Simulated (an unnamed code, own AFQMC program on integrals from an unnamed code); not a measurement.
# ScNH₂ (singlet): quantum Monte Carlo beside coupled cluster at distance Sc1–N2 = 5.257 Å, def2-SVP

Aim: compute ScNH₂ (singlet) with auxiliary-field quantum Monte Carlo on the same integrals as coupled cluster, and set the energies side by side.

Method: def2-SVP, frozen cores; program: unnamed code, Gaussian basis, and an in-house AFQMC program on its integrals; all values are calculated.

Plan: PBE (unrestricted); r2SCAN (unrestricted); PBE0 (unrestricted); B3LYP (unrestricted); wB97M-V (unrestricted); B2PLYP (unrestricted); CCSD(T) on RHF; CCSDT(Q) on RHF; UHF; CCSD(T) on UHF; CCSDT(Q) on UHF; Phaseless AFQMC, CISD trial on UHF.

2 further runs of the same task are left out: 2 that didn't finish. Runs told in other sessions of the task aren't counted.

## 1. What is computed

The geometry derives from a PBE0/def2-TZVP stationary point (not a proven minimum). One bond is set to the value named and the two fragments are kept rigid.

4 atoms, charge 0, spin multiplicity 1.

Atoms are counted from 1 here; the program's logs count them from 0.

Bond lengths: N2–H3 1.013 Å, N2–H4 1.013 Å. Angles: H3–N2–H4 109.6°.

Coordinates:

```xyz
4
H2NSc
Sc    0.0000    0.0000    4.2347
N     0.0000    0.0000   -1.0223
H     0.0000    0.8279   -1.6062
H     0.0000   -0.8279   -1.6062
```

## 2. PBE (unrestricted)

in.yaml

```yaml
crystal:
  periodic: [false, false, false]
  atoms:
    - {symbol: Sc, position_ang: [0.000000, 0.000000, 4.234652]}
    - {symbol: N, position_ang: [0.000000, 0.000000, -1.022347]}
    - {symbol: H, position_ang: [0.000000, 0.827858, -1.606152]}
    - {symbol: H, position_ang: [0.000000, -0.827858, -1.606152]}
basis:
  gaussian: {orbitals: def2-SVP}
magnetization: {spin_polarized: true, initial_magnetization: 0}
hamiltonian: {xc: {name: PBE}}
output: {orbitals: {seedname: orbitals}}
```

Started as:

```bash
$ dft run in.yaml --threads 1 --pin off --events-out ev --progress --plain --max-ram 1382MiB
```

The log of the run, cut to the lines that bear on the results:

```text
Functional definition: PBE
  name "PBE"
  cite "Perdew, Burke & Ernzerhof, Phys. Rev. Lett. 77, 3865 (1996) doi:10.1103/PhysRevLett.77.3865"
  parent pbe
[...]
670 factors; their error is unknown
[...]
mean field -22205.38847761 eV, -816.0329751991 hartree, gradient 2.4e-6 eV, S^2 1.264262; 18 other end points of the search recorded, 0 dependent functions left out
reference -22205.38852834 eV, -816.0329770637 hartree; 15, 15 occupied and 40, 40 virtual orbitals, 670 factors
Total energy: -22205.38852834 eV, -816.0329770637 hartree
```

It took 73 s on 1 thread of Intel Xeon 6975P-C (Granite Rapids), shared host.

From the report: ⟨S²⟩ of the determinant 1.264 (pure singlet: 0.00). The determinant of PBE (⟨S²⟩ 1.26) is far from a pure spin state, so its energy mixes those of several spin states; that is harmless only where they are near-degenerate.

## 3. r2SCAN (unrestricted)

Changes to in.yaml since step 2:

```diff
@@ -10,3 +10,2 @@
 magnetization: {spin_polarized: true, initial_magnetization: 0}
-hamiltonian: {xc: {name: PBE}}
-output: {orbitals: {seedname: orbitals}}
+hamiltonian: {xc: {name: r2SCAN}}
```

Launched as before.

The log of the run, cut to the lines that bear on the results:

```text
Functional definition: r2SCAN
  name "r2SCAN"
  cite "Furness, Kaplan, Ning, Perdew & Sun, J. Phys. Chem. Lett. 11, 8208 (2020) doi:10.1021/acs.jpclett.0c02405"
  cite "Furness, Kaplan, Ning, Perdew & Sun, J. Phys. Chem. Lett. 11, 9248 (2020) doi:10.1021/acs.jpclett.0c03077"
  parent r2scan
[...]
670 factors; their error is unknown
[...]
mean field -22211.70840522 eV, -816.2652282552 hartree, gradient 6.5e-6 eV, S^2 1.395417; 39 other end points of the search recorded, 0 dependent functions left out
reference -22211.70844540 eV, -816.2652297318 hartree; 15, 15 occupied and 40, 40 virtual orbitals, 670 factors
Total energy: -22211.70844540 eV, -816.2652297318 hartree
```

Run time: 4.8 min. Hardware: 1 thread of Intel Xeon 6975P-C (Granite Rapids), shared host.

From the report: ⟨S²⟩ of the determinant 1.395 (pure singlet: 0.00). The determinant of r2SCAN (⟨S²⟩ 1.40) is far from a pure spin state, so its energy mixes those of several spin states; that is harmless only where they are near-degenerate.

## 4. PBE0 (unrestricted)

Changes to in.yaml since step 3:

```diff
@@ -10,2 +10,3 @@
 magnetization: {spin_polarized: true, initial_magnetization: 0}
-hamiltonian: {xc: {name: r2SCAN}}
+hamiltonian: {xc: {name: PBE0}}
+output: {orbitals: {seedname: orbitals}}
```

Same command.

The log of the run, cut to the lines that bear on the results:

```text
Functional definition: PBE0
  name "PBE0"
  cite "Adamo & Barone, J. Chem. Phys. 110, 6158 (1999) doi:10.1063/1.478522"
  cite "Perdew, Burke & Ernzerhof, Phys. Rev. Lett. 77, 3865 (1996) doi:10.1103/PhysRevLett.77.3865"
  parent pbe
[...]
598 factors; integrals over basis functions are off by at most 4.8e-4 eV
[...]
mean field -22206.76018233 eV, -816.0833844179 hartree, gradient 1.4e-6 eV, S^2 1.074891; 12 other end points of the search recorded, 0 dependent functions left out
reference -22206.76022066 eV, -816.0833858266 hartree; 15, 15 occupied and 40, 40 virtual orbitals, 598 factors
Total energy: -22206.76022066 eV, -816.0833858266 hartree
```

It took 29 s on 1 thread of Intel Xeon 6975P-C (Granite Rapids), shared host.

From the report: ⟨S²⟩ of the determinant 1.075 (pure singlet: 0.00). The determinant of PBE0 (⟨S²⟩ 1.07) is far from a pure spin state, so its energy mixes those of several spin states; that is harmless only where they are near-degenerate.

## 5. B3LYP (unrestricted)

Changes to in.yaml since step 4:

```diff
@@ -10,3 +10,2 @@
 magnetization: {spin_polarized: true, initial_magnetization: 0}
-hamiltonian: {xc: {name: PBE0}}
-output: {orbitals: {seedname: orbitals}}
+hamiltonian: {xc: {name: B3LYP}}
```

The command is unchanged.

The log of the run, cut to the lines that bear on the results:

```text
Functional definition: B3LYP
  name "B3LYP"
  cite "Stephens, Devlin, Chabalowski & Frisch, J. Phys. Chem. 98, 11623 (1994) doi:10.1021/j100096a001"
  cite "Becke, Phys. Rev. A 38, 3098 (1988) doi:10.1103/PhysRevA.38.3098"
  cite "Lee, Yang & Parr, Phys. Rev. B 37, 785 (1988) doi:10.1103/PhysRevB.37.785"
  cite "Vosko, Wilk & Nusair, Can. J. Phys. 58, 1200 (1980) doi:10.1139/p80-159"
[...]
598 factors; integrals over basis functions are off by at most 4.8e-4 eV
[...]
mean field -22214.30795253 eV, -816.3607598568 hartree, gradient 2.4e-6 eV, S^2 1.056210; 16 other end points of the search recorded, 0 dependent functions left out
reference -22214.30820589 eV, -816.3607691675 hartree; 15, 15 occupied and 40, 40 virtual orbitals, 598 factors
Total energy: -22214.30820589 eV, -816.3607691675 hartree
```

Run time: 28 s. Hardware: 1 thread of Intel Xeon 6975P-C (Granite Rapids), shared host.

From the report: ⟨S²⟩ of the determinant 1.056 (pure singlet: 0.00). The determinant of B3LYP (⟨S²⟩ 1.06) is far from a pure spin state, so its energy mixes those of several spin states; that is harmless only where they are near-degenerate.

## 6. wB97M-V (unrestricted)

Changes to in.yaml since step 5:

```diff
@@ -10,2 +10,3 @@
 magnetization: {spin_polarized: true, initial_magnetization: 0}
-hamiltonian: {xc: {name: B3LYP}}
+hamiltonian: {xc: {name: wB97M-V}}
+output: {orbitals: {seedname: orbitals}}
```

Same command.

The log of the run, cut to the lines that bear on the results:

```text
Functional definition: wB97M-V
  name "wB97M-V"
  cite "Mardirossian & Head-Gordon, J. Chem. Phys. 144, 214110 (2016) doi:10.1063/1.4952647"
  cite "Becke, J. Chem. Phys. 107, 8554 (1997) doi:10.1063/1.475007"
  cite "Vydrov & Van Voorhis, J. Chem. Phys. 133, 244103 (2010) doi:10.1063/1.3521275"
  # Of w^i u^j: cxij and so on, Table III.
[...]
  gx(w, u) = 1 - cx + cx01*u + cx10*w
  gss(w, u) = css00 + css04*u^4 + css10*w + css20*w^2 + css43*w^4*u^3
  gos(w, u) = cos00 + cos10*w + (cos20 + cos21*u)*w^2 + (cos60 + cos61*u)*w^6
[...]
      + integral(e_c_pw_mod_opposite_spin*gos(b97_w_opposite, b97_u_opposite)) + vv10(b, c)
598 factors; integrals over basis functions are off by at most 4.8e-4 eV
142 factors; integrals over basis functions are off by at most 3.8e-5 eV
[...]
mean field -22211.86407634 eV, -816.2709490634 hartree, gradient 5.2e-7 eV, S^2 1.007512; 12 other end points of the search recorded, 0 dependent functions left out
reference -22211.86413303 eV, -816.2709511467 hartree; 15, 15 occupied and 40, 40 virtual orbitals, 598 factors
Total energy: -22211.86413303 eV, -816.2709511467 hartree
```

Wall time 2.4 min (1 thread of Intel Xeon 6975P-C (Granite Rapids), shared host); peak memory 0.33 GiB.

From the report: ⟨S²⟩ of the determinant 1.008 (pure singlet: 0.00). The determinant of wB97M-V (⟨S²⟩ 1.01) is far from a pure spin state, so its energy mixes those of several spin states; that is harmless only where they are near-degenerate.

## 7. B2PLYP (unrestricted)

Changes to in.yaml since step 6:

```diff
@@ -10,3 +10,3 @@
 magnetization: {spin_polarized: true, initial_magnetization: 0}
-hamiltonian: {xc: {name: wB97M-V}}
-output: {orbitals: {seedname: orbitals}}
+hamiltonian: {xc: {name: B2PLYP}}
+correlation: {electrons: outside_noble_gas}
```

The command is unchanged.

The log of the run, cut to the lines that bear on the results:

```text
Functional definition: B2PLYP
  name "B2PLYP"
  cite "Grimme, J. Chem. Phys. 124, 034108 (2006) doi:10.1063/1.2148954"
  cite "Becke, Phys. Rev. A 38, 3098 (1988) doi:10.1103/PhysRevA.38.3098"
  cite "Lee, Yang & Parr, Phys. Rev. B 37, 785 (1988) doi:10.1103/PhysRevB.37.785"
[...]
598 factors; integrals over basis functions are off by at most 4.8e-4 eV
[...]
mean field -22204.52101221 eV, -816.0010964338 hartree, gradient 1.5e-10 eV, S^2 1.015059; 17 other end points of the search recorded, 0 dependent functions left out
10 core orbitals not correlated: weight in the atoms' cores, before any rotation towards them, 1.000 or more for the frozen orbitals, at most 0.000 for the correlated occupied ones
reference -22204.52116966 eV, -816.0011022200 hartree; 5, 5 occupied and 40, 40 virtual orbitals, 598 factors
second order -5.53643424 eV of doubles, -0.00000000 eV of singles
Total energy: -22206.01600691 eV, -816.0560364756 hartree
```

Wall time 100 s (1 thread of Intel Xeon 6975P-C (Granite Rapids), shared host).

From the report: ⟨S²⟩ of the determinant 1.015 (pure singlet: 0.00). The determinant of B2PLYP (⟨S²⟩ 1.02) is far from a pure spin state, so its energy mixes those of several spin states; that is harmless only where they are near-degenerate.

## 8. CCSD(T) on RHF

Changes to in.yaml since step 7:

```diff
@@ -9,4 +9,3 @@
   gaussian: {orbitals: def2-SVP}
-magnetization: {spin_polarized: true, initial_magnetization: 0}
-hamiltonian: {xc: {name: B2PLYP}}
-correlation: {electrons: outside_noble_gas}
+magnetization: {spin_polarized: false}
+correlation: {method: ccsd_t, electrons: outside_noble_gas, hamiltonian_folder: ham}
```

Same command.

The log of the run, cut to the lines that bear on the results:

```text
Functional definition: HF
  name "HF"
  cite "Fock, Z. Phys. 61, 126 (1930) doi:10.1007/BF01340294"
  parent pbe
[...]
598 factors; integrals over basis functions are off by at most 4.8e-4 eV
[...]
mean field -22175.23221326 eV, -814.9247529250 hartree, gradient 3.5e-6 eV, S^2 0.000000; 34 other end points of the search recorded, 0 dependent functions left out; unrestricted orbitals would lower it
[...]
determinant -22175.23221326 eV, -814.9247529250 hartree, with singles and doubles -22183.77132426 eV, -815.2385594663 hartree
determinant -22175.12474950 eV, -814.9208037049 hartree, with singles and doubles -22183.70595241 eV, -815.2361570950 hartree
determinant -22175.00058195 eV, -814.9162406312 hartree, with singles and doubles -22184.06752204 eV, -815.2494445341 hartree
determinant -22174.90457474 eV, -814.9127124314 hartree, with singles and doubles -22180.99023167 eV, -815.1363561988 hartree
[...]
determinant -22174.98663519 eV, -814.9157280975 hartree, with singles and doubles -22184.06332693 eV, -815.2492903663 hartree
determinant -22174.98663519 eV, -814.9157280975 hartree, with singles and doubles -22185.76957188 eV, -815.3119937117 hartree
[...]
unrestricted determinant -22181.24339708 eV, -815.1456598558 hartree, S^2 1.0174
10 core orbitals not correlated: weight in the atoms' cores, before any rotation towards them, 1.000 or more for the frozen orbitals, at most 0.000 for the correlated occupied ones
reference -22175.23221326 eV, -814.9247529250 hartree; 5, 5 occupied and 40, 40 virtual orbitals, 598 factors
second order -8.61805428 eV of doubles, -0.00000000 eV of singles
cycle   1  -6.78761555 eV  change    -1.1e0 eV  update   1.8e-1
[...]
cycle  43  -10.56598418 eV  change   -1.9e-6 eV  update   1.4e-6
perturbative correction -5.95312118 eV, -0.2187731681 hartree
WARN: the results are in doubt because among natural orbitals full CI differs from the method by +0.703 eV
Total energy: -22191.75131861 eV, -815.5318188498 hartree
In doubt: among natural orbitals full CI differs from the method by +0.703 eV
```

It took 20 s on 1 thread of Intel Xeon 6975P-C (Granite Rapids), shared host.

From the report: correlation -16.5191 eV; T1 0.239; largest double amplitude 1.26. Mind the lines of doubt at the end of the log.

This run also writes the integrals to the folder ham.

(Continued in part 2 of 2.)
